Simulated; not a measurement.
# GeSb4Te7: H on a Te site, part 3 of 4

Aim: put H on a Te site into a supercell of GeSb4Te7 (P-3m1 host), relax it, and see where its spin, its levels and any extra charge sit.

DFT PBE, scalar-relativistic, plane waves, PAW.

## 4. The neutral defect

The input, input.yaml:

```yaml
crystal:
  lattice:
    - [8.578601, 0.0, 0.0]
    - [-4.2893, 7.429286, 0.0]
    - [0.0, 0.0, 24.637778]
  atoms:
    - { symbol: Ge, position: [-0.0017858097, 0.0019146761, 0.5001109737] }
    - { symbol: Ge, position: [-0.0020558074, 0.5019318564, 0.4998041685] }
    - { symbol: Ge, position: [0.4989049141, 0.0023389859, 0.5001015821] }
    - { symbol: Ge, position: [0.4986483188, 0.5020559037, 0.499833248] }
    - { symbol: Sb, position: [0.3354164374, 0.1403356125, 0.9262454815], spin: 0.2 }
    - { symbol: Sb, position: [0.3283673161, 0.6479107305, 0.9129866376], spin: 0.2 }
    - { symbol: Sb, position: [0.8403935014, 0.1517266128, 0.9105000905], spin: 0.2 }
    - { symbol: Sb, position: [0.8303510428, 0.6481402829, 0.9179720795] }
    - { symbol: Sb, position: [0.1662936961, 0.3355197612, 0.3486272481] }
    - { symbol: Sb, position: [0.1656139148, 0.8357382771, 0.3484824024] }
    - { symbol: Sb, position: [0.6654784168, 0.335489425, 0.3483575526] }
    - { symbol: Sb, position: [0.6656768811, 0.8358219238, 0.3483473987] }
    - { symbol: Sb, position: [0.1648799095, 0.3249494742, 0.080374525] }
    - { symbol: Sb, position: [0.171192906, 0.829190663, 0.076674079] }
    - { symbol: Sb, position: [0.6673052229, 0.330537385, 0.0786378924] }
    - { symbol: Sb, position: [0.6696845929, 0.8209056539, 0.0863235293] }
    - { symbol: Sb, position: [0.3305607803, 0.1671961, 0.6510051526] }
    - { symbol: Sb, position: [0.3305035444, 0.6671301933, 0.6512013463] }
    - { symbol: Sb, position: [0.831151164, 0.1676286014, 0.6511911813] }
    - { symbol: Sb, position: [0.8311453743, 0.6678948478, 0.6523011199] }
    - { symbol: H, position: [0.2287500048, 0.451064118, 0.8725024002], spin: 0.2 }
    - { symbol: Te, position: [0.1646209533, 0.8232793739, 0.8487221858] }
    - { symbol: Te, position: [0.6609556369, 0.3158879642, 0.8495186799] }
    - { symbol: Te, position: [0.6631518178, 0.8211679649, 0.8457879835] }
    - { symbol: Te, position: [0.3312835464, 0.1629555787, 0.1489451601] }
    - { symbol: Te, position: [0.3259303019, 0.6613024077, 0.1504992214] }
    - { symbol: Te, position: [0.8300706033, 0.1650096865, 0.1506728831] }
    - { symbol: Te, position: [0.8387522694, 0.6641093053, 0.1512175834] }
    - { symbol: Te, position: [-0.00117183, 0.0034883103, 0.7208469435] }
    - { symbol: Te, position: [-0.0017279506, 0.5003632625, 0.7209938653] }
    - { symbol: Te, position: [0.4970082965, 0.0006425724, 0.7205274019] }
    - { symbol: Te, position: [0.4947223737, 0.4994132683, 0.7207491241] }
    - { symbol: Te, position: [0.331436527, 0.1687609355, 0.4309188419] }
    - { symbol: Te, position: [0.3314925464, 0.6692004249, 0.4308500496] }
    - { symbol: Te, position: [0.8309157602, 0.1687288314, 0.4308477971] }
    - { symbol: Te, position: [0.8309640158, 0.6687070493, 0.4308234204] }
    - { symbol: Te, position: [0.1638725795, 0.3346765558, 0.5687431004] }
    - { symbol: Te, position: [0.1630228147, 0.8342216099, 0.5689359447] }
    - { symbol: Te, position: [0.6648523746, 0.3359357991, 0.5689026051] }
    - { symbol: Te, position: [0.6645863086, 0.834715795, 0.5689884554] }
    - { symbol: Te, position: [-0.008455732, -0.0101325184, 7.10473e-05] }
    - { symbol: Te, position: [-0.0002065582, 0.4928296537, -0.0028795183] }
    - { symbol: Te, position: [0.5113214531, 0.0060435366, -0.0024398077] }
    - { symbol: Te, position: [0.4961038737, 0.4959634704, -0.0006589073] }
    - { symbol: Te, position: [-0.0014543878, 0.0027882776, 0.2788483313] }
    - { symbol: Te, position: [-0.0015081205, 0.5021642266, 0.2791475156] }
    - { symbol: Te, position: [0.4980370027, 0.002098024, 0.2787946235] }
    - { symbol: Te, position: [0.4980978375, 0.5023806344, 0.2788052279] }
magnetization:
  spin_polarized: true
basis:
  ecutwfc: 420
  fft_grid_basis: typed
kpoints:
  mp_grid: { grid: [3, 3, 1] }
hamiltonian:
  xc: pbe
  pseudopotentials: { kind: paw }
scf:
  occupations: { method: gaussian, width: 0.05 }
output:
  forces: true
  stress: false
  eigenvalues: true
  bader: true
  write_density: true
  volumetric_format: npy
  populations: true
```

Launch:

```console
$ dft run input.yaml --threads 8 --pin off --max-ram 16384MiB --backend cpu --events-out ev --progress --plain --runs-dir out
```

The program printed:

```text
Warning: RAYON_NUM_THREADS=8 ignored (pool sized by the plan → 8); use --threads N
Engine: dft, aarch64-unknown-linux-gnu
Pseudopotentials: kind: paw
Pseudopotential: Ge, paw, valence charge 14, recommended cutoff 420 eV (normal), Ge.paw
Pseudopotential: Sb, paw, valence charge 15, recommended cutoff 420 eV (normal), Sb.paw
Pseudopotential: H, paw, valence charge 1, recommended cutoff 420 eV (normal), H.paw
Pseudopotential: Te, paw, valence charge 16, recommended cutoff 420 eV (normal), Te.paw
Functional definition: PBE
  parameter kappa = 0.804
  parameter beta = 0.06672455060314922
  exchange = pbe_x(kappa = kappa, mu = beta*pi^2/3)
  correlation = pbe_c(beta = beta)
Crystal: 48 atoms, lattice volume = 1570.237 Å³
Basis set: ecut = 420 eV, 30713 PW (Γ), exchange–correlation on 120×120×360 points (8 copies of the dense FFT grid, shifted against one another)
Bands: 438, of which v1, the nominal top of the filled ones, is band 365 counted from 1 (364 counted from 0)
Symmetry: 1 space group operations
Space group: P1 (ITA 1), of the structure as read, at distance tolerance 1.2e-4 Å
Magnetic group: BNS 1.1 (UNI 1), of the structure as read, at distance tolerance 1.2e-4 Å
k-points: 5 of 9 (time reversal used)
Non-local potential: Ge, projectors of the file, l = 0: 2, l = 1: 2, l = 2: 3, l = 3: 1
Non-local potential: Sb, projectors of the file, l = 0: 2, l = 1: 2, l = 2: 2, l = 3: 2
Non-local potential: H, projectors of the file, l = 0: 2, l = 1: 1
Non-local potential: Te, projectors of the file, l = 0: 2, l = 1: 2, l = 2: 2, l = 3: 2
PAW form: soft (Blöchl's): semilocal exchange-correlation on the pseudo side does not see the compensation charge
PAW one-centre angular grid: Ge, 590 points (default); XC on 64 Gauss nodes
PAW one-centre angular grid: Sb, 590 points (default); XC on 64 Gauss nodes
PAW one-centre angular grid: H, 110 points (default); XC on 64 Gauss nodes
PAW one-centre angular grid: Te, 590 points (default); XC on 64 Gauss nodes
Initial density: superposition of atomic densities (chi_scale 0.1, normalization cell)
Starting moments: Σ|m| = 0.8 μB on 4 of 48 sites
Initial wavefunctions: pseudopotential atomic-orbital guess
Functional: x = pbe(κ = 0.804, μ = 0.2195149727645171), c = pbe(β = 0.06672455060314922)
iter 1 solved again at ethr=1.14e-3 eV; its pass at ethr=3.10e-3 eV (dr2=8.31e0 eV) is discarded
SCF iter   1: F=—  HF=-309412.238293 eV  |F-HF|=—  |Δ(HF+E_count)|=         —  Δρ=8.86e-3 (↑8.63e-3 ↓8.86e-3)  dr2=8.37e0  dr2_m=1.01e-1  M=0.288 μB ∫|m|=0.328 μB  β_m=0.30  ethr=1.14e-3  ⟨swp⟩=3.7  Hψ=21605  notcnv=0  defer=2
preconditioner: auto → Kerker (q_TF=auto, 2.401 Å⁻¹)  [metal: Δε(μ)=0.012 eV  Ē_g=8.150 eV  σ=0.050 eV  W_gap=0.13  n_scr=372 (ndim 8)  ℏωp=15.1 eV  f_vac=0.034  D(μ)=16.85/eV (n_scr^D=64)]
spin=Collinear: Kerker preconditioning applied to the charge; magnetization (m = ρ↑ − ρ↓) channel mixes plain (no charge-response kernel on spin).
SCF iter   2: F=—  HF=-309411.623445 eV  |F-HF|=—  |Δ(HF+E_count)|=   6.15e-1  Δρ=6.75e-3 (↑6.54e-3 ↓6.75e-3)  dr2=5.21e0  dr2_m=5.08e-2  M=0.343 μB ∫|m|=0.371 μB  β_m=0.30  ethr=1.14e-3  ⟨swp⟩=1.4  Hψ=4401  notcnv=0
[... 10 lines left out ...]
spin-set hold released at iteration 11 (site moments contracting): the magnetisation degrees of freedom join the quasi-Newton model from the next iteration; the mixer history was flushed
[... 2 lines left out ...]
spin=Collinear: Resta preconditioning applied to the charge; magnetization (m = ρ↑ − ρ↓) channel mixes plain (no charge-response kernel on spin).
[... 5 lines left out ...]
SCF iter  18: F=—  HF=-309410.894285 eV  |F-HF|=—  |Δ(HF+E_count)|=   9.44e-7  Δρ=3.74e-6 (↑3.74e-6 ↓3.68e-6)  dr2=4.88e-6  dr2_m=9.41e-8  M=0.958 μB ∫|m|=1.036 μB  β_m=0.66  ethr=5.12e-9  ⟨swp⟩=2.0  Hψ=3990  notcnv=0  defer=646
SCF iter  19: F=—  HF=-309410.894286 eV  |F-HF|=—  |Δ(HF+E_count)|=   6.86e-7  Δρ=1.14e-6 (↑1.14e-6 ↓1.07e-6)  dr2=3.73e-7  dr2_m=4.84e-9  M=0.959 μB ∫|m|=1.037 μB  β_m=0.77  ethr=6.70e-10  ⟨swp⟩=2.0  Hψ=5105  notcnv=0  defer=646
SCF iter  20: F=-309410.894286 eV  HF=-309410.894286 eV  |F-HF|=6.75e-9  |Δ(HF+E_count)|=   1.14e-7  Δρ=3.98e-7 (↑3.98e-7 ↓3.95e-7)  dr2=3.70e-8  dr2_m=1.62e-10  M=0.959 μB ∫|m|=1.037 μB  ethr=1.37e-11  ⟨swp⟩=11.8  Hψ=22430  notcnv=0
SCF 1 converged in 20 iterations: F = -309410.894286 eV  dr2 = 3.70e-8
SCF converged after 20 iterations
Magnetization: 0.9590 μB (364.9795 up, 364.0205 down)
Absolute magnetization: 1.0433 μB (∫|ρ↑−ρ↓|, with the PAW one-centre terms)
Spin contamination: 0.0045 ħ² per cell (⟨S²⟩ above its minimum at these occupations)
Per-site moments (μB) at R_I (Å): [(0.0015568472795983248, 1.2355057870125365), (0.001157292257019374, 1.237191613691104), (0.0011386056818383284, 1.2371882321837009), (0.0014656058650239262, 1.2365492160820422), (0.01801204779138211, 1.1976682003511105), (0.003942955194217136, 0.7302177063513772), (0.19570286726334488, 1.2085298847156842), (0.004682739851419275, 1.2332431594451623), (0.0011059625711346262, 1.2399670804010332), (0.003743417909518883, 1.2407392358174294), (0.002745079722237327, 1.2394634226100851), (0.0025249141536065763, 1.2407693573296326), (0.009272543540177857, 1.2241558708481877), (0.030181587959565544, 1.2413823314367562), (0.014370931783611145, 1.2442624024153734), (0.01258638355940795, 1.1969619246435923), (0.0004573565989481391, 1.2399212218128046), (0.000829401971637754, 1.2387161366299817), (0.0003303603894582798, 1.2390450750773851), (0.0015661212812371208, 1.2406511273663476), (0.0038016011221215784, 0.7302177063513772), (-0.0017055594701748872, 1.2276097807627204), (-0.006812143235570926, 1.2221352615915284), (-0.003996914614035617, 1.2085298847156842), (0.02883345538397712, 1.2241558708481877), (0.02787320346082212, 1.2397842435489803), (0.030650812338005005, 1.2415503746235788), (0.018314831699402647, 1.1969619246435923), (0.00039048696373026774, 1.2390450750773851), (0.0005807976671425029, 1.2406511273663476), (0.0005538536531667969, 1.2412353831392298), (0.0010899521644428943, 1.2387161366299817), (0.0015639372006429808, 1.2384736558315417), (0.0013168226615119234, 1.239342012920242), (0.0010159804036892557, 1.2371882321837009), (0.002039599542588118, 1.2365492160820422), (0.0004105008513374368, 1.2355057870125365), (0.0006902350397181067, 1.235963747320433), (0.0006448929364391257, 1.2369125491600996), (0.0007961273132161536, 1.2382556102273579), (0.013329073253065118, 1.2958623976475088), (0.00970167525523184, 1.2799053574068142), (0.03803788696199979, 1.1976682003511105), (0.0062582282893470864, 1.3072686258801698), (0.0014399441186793574, 1.2407693573296326), (0.001539597858419037, 1.2394634226100851), (0.001230588949909056, 1.2407392358174294), (0.0006477296554658092, 1.2399670804010332)]
Free energy (F): -309410.894286 eV
Harris-Foulkes:  -309410.894286 eV  (|F-HF|=6.75e-9)
Internal energy: -309410.891630 eV  (E = F + TS)
E sigma→0 (E₀):  -309410.892958 eV
Entropy (-TS):   -0.002656 eV (-0.055 meV/atom)
Fermi energy:    8.572021 eV
--- Per-component energies (eV) ---
  E_band       = -10927.941837
  E_kinetic    = 8604.350271
  E_local      = -79877.965386  (includes V_loc(G=0)·N_el)
  E_nonlocal   = -942.775960
  E_hartree    = 42615.919427
  E_xc         = -5870.138944
  E_vxc        = -4602.524565  (∫ρ·V_xc dr)
  E_paw        = -207123.673535  (= ΣΔE_a)
  E_vpaw       = -19340.853002  (= ΣTr[D̂ρ^β])
  E_aug_tail   = -0.004782  (compensation charges beyond the density's cutoff)
  E_ewald      = -66816.602722
  E_smearing   = -0.002656  (= −TS)
  E_closure    = 0.000000  (closes the sum)
  Σ components = -309410.894286   (vs F -309410.894286, Δ=0.00e0)
--- Forces (eV/Å), atoms counted from 1 ---
  atom   1  Ge     0.00578523    -0.00359628    -0.00551715
  atom   2  Ge     0.00823321    -0.00231855     0.00169445
  atom   3  Ge     0.00255055    -0.00728850     0.00542845
  atom   4  Ge    -0.00056966    -0.00477551     0.00124499
  atom   5  Sb     0.00562368     0.01005288    -0.00550171
  atom   6  Sb    -0.00334549     0.00976763    -0.04829057
  atom   7  Sb    -0.02876084    -0.00360544    -0.01031497
  atom   8  Sb    -0.00683069     0.01956991     0.00892604
  atom   9  Sb    -0.00634509    -0.00202836    -0.00066342
  atom  10  Sb    -0.00388884    -0.00160426     0.00108389
  atom  11  Sb    -0.00612596    -0.00250957     0.00776405
  atom  12  Sb    -0.00240678    -0.00636659    -0.00136621
  atom  13  Sb     0.00856821     0.00342101     0.00088110
  atom  14  Sb    -0.00068566     0.00309446    -0.00089233
  atom  15  Sb     0.01076182    -0.00069322    -0.02378198
  atom  16  Sb    -0.00056540     0.02216623    -0.01735275
  atom  17  Sb     0.00358598     0.01207735     0.00044893
  atom  18  Sb    -0.00332548     0.00172351     0.00435306
  atom  19  Sb    -0.00331393     0.01317042    -0.00167693
  atom  20  Sb     0.00312156    -0.00381971    -0.00151146
  atom  21  H      0.00898435     0.02456517    -0.00185383
  atom  22  Te     0.00760232    -0.00635176     0.00602029
  atom  23  Te     0.01279143    -0.01514984     0.00995471
  atom  24  Te    -0.00506085     0.00230761     0.01167729
  atom  25  Te    -0.01229997    -0.00406887     0.00799648
  atom  26  Te     0.00723789    -0.00134066     0.00338050
  atom  27  Te    -0.00159342    -0.01082274     0.00640723
  atom  28  Te    -0.00052845     0.00215120     0.00881572
  atom  29  Te     0.00081989    -0.00123136     0.01066725
  atom  30  Te    -0.00111209    -0.00505326    -0.00266385
  atom  31  Te    -0.00187698     0.00362611     0.00613204
  atom  32  Te     0.00477498    -0.00702796     0.00189479
  atom  33  Te    -0.00355025    -0.00067725    -0.00149962
  atom  34  Te    -0.00238379    -0.00198763    -0.00304161
  atom  35  Te     0.00006298    -0.00021302    -0.00356376
  atom  36  Te    -0.00150124     0.00033721    -0.00524150
  atom  37  Te    -0.00057964     0.00437440    -0.00135889
  atom  38  Te     0.00368340    -0.00127446    -0.00445296
  atom  39  Te    -0.00048831    -0.00009470     0.00544118
  atom  40  Te    -0.00274884    -0.00148654    -0.00453761
  atom  41  Te     0.00827504    -0.00940643     0.00582736
  atom  42  Te    -0.02187050    -0.00943912     0.02121774
  atom  43  Te    -0.00710807    -0.01289526     0.00307427
  atom  44  Te     0.01791619    -0.01066073     0.01310309
  atom  45  Te     0.00232450     0.00152166     0.00125827
  atom  46  Te     0.00246708     0.00134623    -0.00516783
  atom  47  Te     0.00043295     0.00165876    -0.00312863
  atom  48  Te     0.00326392     0.00085412    -0.00129606
  max |Σ_I F_I| component: 1.76e-5 eV/Å
--- Band table (eV; the first three rows and the last of 10) ---
[... 4 lines left out ...]
--- Löwdin populations: 48 sites ---
  site symbol       q [e]    m [muB]
     0     Ge     14.0633     0.0026
     1     Ge     14.0634     0.0019
     2     Ge     14.0608     0.0018
     3     Ge     14.0633     0.0023
     4     Sb     14.7262     0.0395
     5     Sb     14.6757     0.0432
     6     Sb     14.8547     0.4303
     7     Sb     14.7070     0.0091
     8     Sb     14.7034     0.0016
     9     Sb     14.7055     0.0066
    10     Sb     14.7048     0.0048
    11     Sb     14.7047     0.0043
    12     Sb     14.7093     0.0160
    13     Sb     14.7264     0.0521
    14     Sb     14.7162     0.0253
    15     Sb     14.7275     0.0221
    16     Sb     14.7050     0.0009
    17     Sb     14.7039     0.0016
    18     Sb     14.7039     0.0004
    19     Sb     14.6954     0.0026
    20      H      1.1075    -0.0010
    21     Te     16.0947    -0.0041
    22     Te     16.0932    -0.0134
    23     Te     16.0737    -0.0108
    24     Te     16.1054     0.0493
    25     Te     16.0965     0.0472
    26     Te     16.0935     0.0496
    27     Te     16.0859     0.0342
    28     Te     16.0965     0.0003
    29     Te     16.0923     0.0008
    30     Te     16.0880     0.0009
    31     Te     16.0971     0.0019
    32     Te     16.0419     0.0023
    33     Te     16.0429     0.0019
    34     Te     16.0424     0.0014
    35     Te     16.0408     0.0029
    36     Te     16.0392     0.0006
    37     Te     16.0428     0.0010
    38     Te     16.0425     0.0009
    39     Te     16.0423     0.0012
    40     Te     16.1762     0.0165
    41     Te     16.1906     0.0126
    42     Te     16.0717     0.0572
    43     Te     16.1927     0.0078
    44     Te     16.0904     0.0013
    45     Te     16.0917     0.0014
    46     Te     16.0897     0.0009
    47     Te     16.0901     0.0007
  spilling = 0.002506 (of n_electrons = 729.000000)
--- Bader charges: 48 sites ---
  site symbol  charge [e]  shift [e]    m [muB]
     0     Ge      0.4236     0.0000     0.0021
     1     Ge      0.4234     0.0000     0.0016
     2     Ge      0.4252     0.0000     0.0015
     3     Ge      0.4232     0.0000     0.0020
     4     Sb      0.5140     0.0000     0.0375
     5     Sb      0.6846     0.0007     0.0393
     6     Sb      0.3921     0.0000     0.3764
     7     Sb      0.5527     0.0000     0.0078
     8     Sb      0.5562     0.0000     0.0016
     9     Sb      0.5539     0.0000     0.0059
    10     Sb      0.5547     0.0000     0.0043
    11     Sb      0.5548     0.0000     0.0039
    12     Sb      0.5508     0.0000     0.0164
    13     Sb      0.5386     0.0000     0.0501
    14     Sb      0.5538     0.0000     0.0249
    15     Sb      0.5139     0.0000     0.0227
    16     Sb      0.5541     0.0000     0.0008
    17     Sb      0.5558     0.0000     0.0014
    18     Sb      0.5559     0.0000     0.0005
    19     Sb      0.5682     0.0000     0.0023
    20      H     -0.3169     0.0007     0.0114
    21     Te     -0.3282     0.0000     0.0001
    22     Te     -0.3357     0.0000    -0.0016
    23     Te     -0.3195     0.0000     0.0052
    24     Te     -0.3268     0.0000     0.0491
    25     Te     -0.3224     0.0000     0.0456
    26     Te     -0.3193     0.0000     0.0500
    27     Te     -0.3113     0.0000     0.0336
    28     Te     -0.3291     0.0000     0.0022
    29     Te     -0.3235     0.0000     0.0016
    30     Te     -0.3178     0.0000     0.0009
    31     Te     -0.3283     0.0000     0.0020
    32     Te     -0.4455     0.0000     0.0027
    33     Te     -0.4458     0.0000     0.0023
    34     Te     -0.4461     0.0000     0.0017
    35     Te     -0.4445     0.0000     0.0036
    36     Te     -0.4433     0.0000     0.0009
    37     Te     -0.4465     0.0000     0.0012
    38     Te     -0.4466     0.0000     0.0012
    39     Te     -0.4461     0.0000     0.0014
    40     Te     -0.4599     0.0000     0.0256
    41     Te     -0.4605     0.0000     0.0191
    42     Te     -0.3425     0.0000     0.0739
    43     Te     -0.4629     0.0000     0.0107
    44     Te     -0.3192     0.0000     0.0031
    45     Te     -0.3225     0.0000     0.0033
    46     Te     -0.3194     0.0000     0.0030
    47     Te     -0.3192     0.0000     0.0016
  estimated error of the sums over rays = 4.6e-4 e
```

Wall time 13 min (8 threads of Arm Neoverse N1, shared host); peak memory 11 GiB.

Spin density, up less down.

Spin density, up less down in a lattice plane of the grid's cell (edges 8.58 and 24.64 Å, at 0.325 of the third edge), which holds Sb and Te.

Ten even steps from ' ' (-1.45 × 10⁻³ e/Å³) to '@' (17.73 × 10⁻³ e/Å³):
```
  ..        ....
@@--    ..    ..
==..          ::
                
                
                
                
                
                
                
                
          ..    
                
                
                
                
::    ....    ..
  ..  ..  ::  ..
....  ..........
            ..  
```
Columns run along the first of these edges and rows up along the second, over one cell in 8 and 20 even steps from the bottom left corner. Atoms in the plane (fractional): Sb at (0.17, 0.35), Sb at (0.67, 0.35), Sb at (0.16, 0.08), Sb at (0.67, 0.08), Te at (0.66, 0.85), Te at (0.16, 0.57), Te at (0.66, 0.57).

*What does the spin density show?*

The supercell carries 1.0 μB.
The unpaired spin is partly localised: about 40 % lies on the atoms within 3.2 Å of the site, which are under 10 % of all atoms; the largest shares are on one Sb atom 2.9 Å from the site (35 %), one Te atom 6.2 Å from the site (10 %) and two Te atoms 7.8 Å from the site (10 % together).

Density of the defect cell less that of the perfect one in a lattice plane of the grid's cell (edges 8.58 and 24.64 Å, at 0.325 of the third edge), which holds Sb and Te.

Ten even steps from '0' (-11.26 e/Å³) to '9' (0.61 e/Å³):
```
99999999
99999999
90899899
99999999
99999999
99999999
99999999
99999999
99999999
99999999
99999999
99999999
99999999
99999999
99999999
99999999
99999999
99999899
99999999
99999999
```
Columns run along the first of these edges and rows up along the second, over one cell in 8 and 20 even steps from the bottom left corner. Atoms in the plane (fractional): Sb at (0.17, 0.35), Sb at (0.67, 0.35), Sb at (0.16, 0.08), Sb at (0.67, 0.08), Te at (0.66, 0.85), Te at (0.16, 0.57), Te at (0.66, 0.57).

[end of part 3 of 4]
